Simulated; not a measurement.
# TaSN3: what a guessed cell relaxes into, part 2 of 2

The task: take a trial cell of TaSN3 to zero force and stress.

DFT PBE, scalar-relativistic, plane waves, PAW. Earlier steps stand in the parts before.

### Step 4. Final relaxation

The end of the coarse run is made exact in the group found at a tolerance of 0.06 Å and reduced to its primitive cell.

Input file input.yaml:

```yaml
crystal:
  lattice:
    - [4.0875822342, 0.0, 0.0]
    - [0.0, 4.0875822342, 0.0]
    - [0.0, 0.0, 4.0875822342]
  atoms:
    - { symbol: Ta, position: [0.5, 0.5, 0.5] }
    - { symbol: S, position: [0.0, 0.0, 0.0] }
    - { symbol: "N", position: [0.5, 0.0, 0.5] }
    - { symbol: "N", position: [0.5, 0.5, 0.0] }
    - { symbol: "N", position: [0.0, 0.5, 0.5] }
basis:
  ecutwfc: 420
kpoints:
  mp_grid: { grid: [10, 10, 10] }
hamiltonian:
  xc: pbe
scf:
  occupations: { method: gaussian, width: 0.1 }
output:
  forces: true
  stress: true
  eigenvalues: true
relax:
  adjacent_minimum: "off"
  f_tol: 0.01
  max_steps: 80
  cell: { stress_tol: 0.05 }
```

Launch:

```console
$ dft run input.yaml --threads 1 --pin off --max-ram 2048MiB --backend cpu --events-out ev --progress --plain --runs-dir out
```

The log of the run (excerpt; [...] marks lines left out):

```text
Warning: RAYON_NUM_THREADS=1 ignored (pool sized by the plan → 1); use --threads N
[...]
Pseudopotentials: kind: paw
Pseudopotential: Ta, paw, valence charge 13, recommended cutoff 420 eV (normal), Ta.paw
Pseudopotential: S, paw, valence charge 6, recommended cutoff 420 eV (normal), S.paw
Pseudopotential: N, paw, valence charge 5, recommended cutoff 420 eV (normal), N.paw
Functional definition: PBE
[...]
Crystal: 5 atoms, lattice volume = 68.297 Å³
Basis set: ecut = 420 eV, 1357 PW (Γ), exchange–correlation on 60×60×60 points (8 copies of the dense FFT grid, shifted against one another)
Bands: 22, of which v1, the nominal top of the filled ones, is band 17 counted from 1 (16 counted from 0)
Symmetry: 48 space group operations
Space group: Pm-3m (ITA 221), of the structure as read, at distance tolerance 4.1e-5 Å
k-points: 56 of 1000
[...]
       -0.003954       0.000000       0.000000
        0.000000      -0.003954      -0.000000
        0.000000      -0.000000      -0.003954
  P = ⅓ Tr σ = -0.0040 GPa (-0.040 kbar)
--- Band table (eV; the first three rows and the last of 56) ---
[... band rows left out ...]
[...]
--- Relaxed structure (3 steps of the walk, 3 accepted, 1 SCFs on fresh bases) ---
  F+E_penalty+E_count = -11980.55289648 eV   max|allowed force component| = 6.022e-30 eV/Å   (the final SCF, on the basis selected at the relaxed cell)
  cell:  # Å, volume = 68.2380 Å³
    - [4.086411501780129, 2.8888949165808538e-34, 1.6049416203226965e-35]
    - [2.8888949165808538e-34, 4.086411501780129, -2.0061770254033706e-36]
    - [1.6049416203226965e-35, -2.0061770254033706e-36, 4.086411501780129]
  atoms:
    - { symbol: Ta, position: [0.5, 0.5, 0.5] }
    - { symbol: S, position: [-5.88957553037549e-35, 1.6098173116351205e-35, -4.7116604242134026e-36] }
    - { symbol: N, position: [0.5, -1.570553474790089e-36, 0.5] }
    - { symbol: N, position: [0.5, 0.5, 1.963191843121689e-37] }
    - { symbol: N, position: [2.6503089886929764e-35, 0.5, 0.5] }
```

It took 18 s on 1 thread of Arm Neoverse V2, shared host; peak memory 0.37 GiB.

The steps of the relaxation:

```
step  energy from step 1 (eV/cell)  largest force component (eV/Å)  pressure (GPa)  volume (Å³)
   1                        0.0000                          0.0000           -0.15        68.30
   2                       -0.0002                          0.0000            0.05        68.22
   3                       -0.0002                          0.0000            0.00        68.24
   4                        0.0000                          0.0000            0.00        68.24
```

Step 1 is the start. Step 4 repeats the geometry before it on a plane-wave basis chosen anew for that cell, so its energy need not be comparable with the rows above.

|  | before | after | change |
| --- | --- | --- | --- |
| a (Å) | 4.088 | 4.086 | 0.0 % |
| b (Å) | 4.088 | 4.086 | 0.0 % |
| c (Å) | 4.088 | 4.086 | 0.0 % |
| volume (Å³/atom) | 13.66 | 13.65 | -0.1 % |
| shortest distance (Å) | 2.044 | 2.043 | 0.0 % |
| space group (0.01 Å) | Pm-3m | Pm-3m | same |

The run keeps the 48 symmetry operations of the start, so it could not have lowered the symmetry.

### Step 5. Summary of results

This closing draws on all 2 parts. Changes of volume or cell count from the first structure of part 1.

| quantity | value |
| --- | --- |
| symmetry at the end (tolerance 0.05 Å) | space group Pm-3m (No. 221) |
| conventional cell | a = 4.086 Å, b = 4.086 Å, c = 4.086 Å, α = 90.00°, β = 90.00°, γ = 90.00° |
| volume | 13.65 Å³/atom |
| energy over the elements (uncorrected; H, N, O, F and Cl as molecules) | +1.16 eV/atom |
| gap on the mesh | none (metal) |

What this shows: The space group Pm-3m (No. 221) is kept, and the volume per atom shrinks by 14.7 % from the first guess. The formation energy is positive, so the separate elements lie lower. No finished test with a distortion of lower symmetry is shown, so the end may be a saddle point. Spin-orbit coupling is left out for Ta.
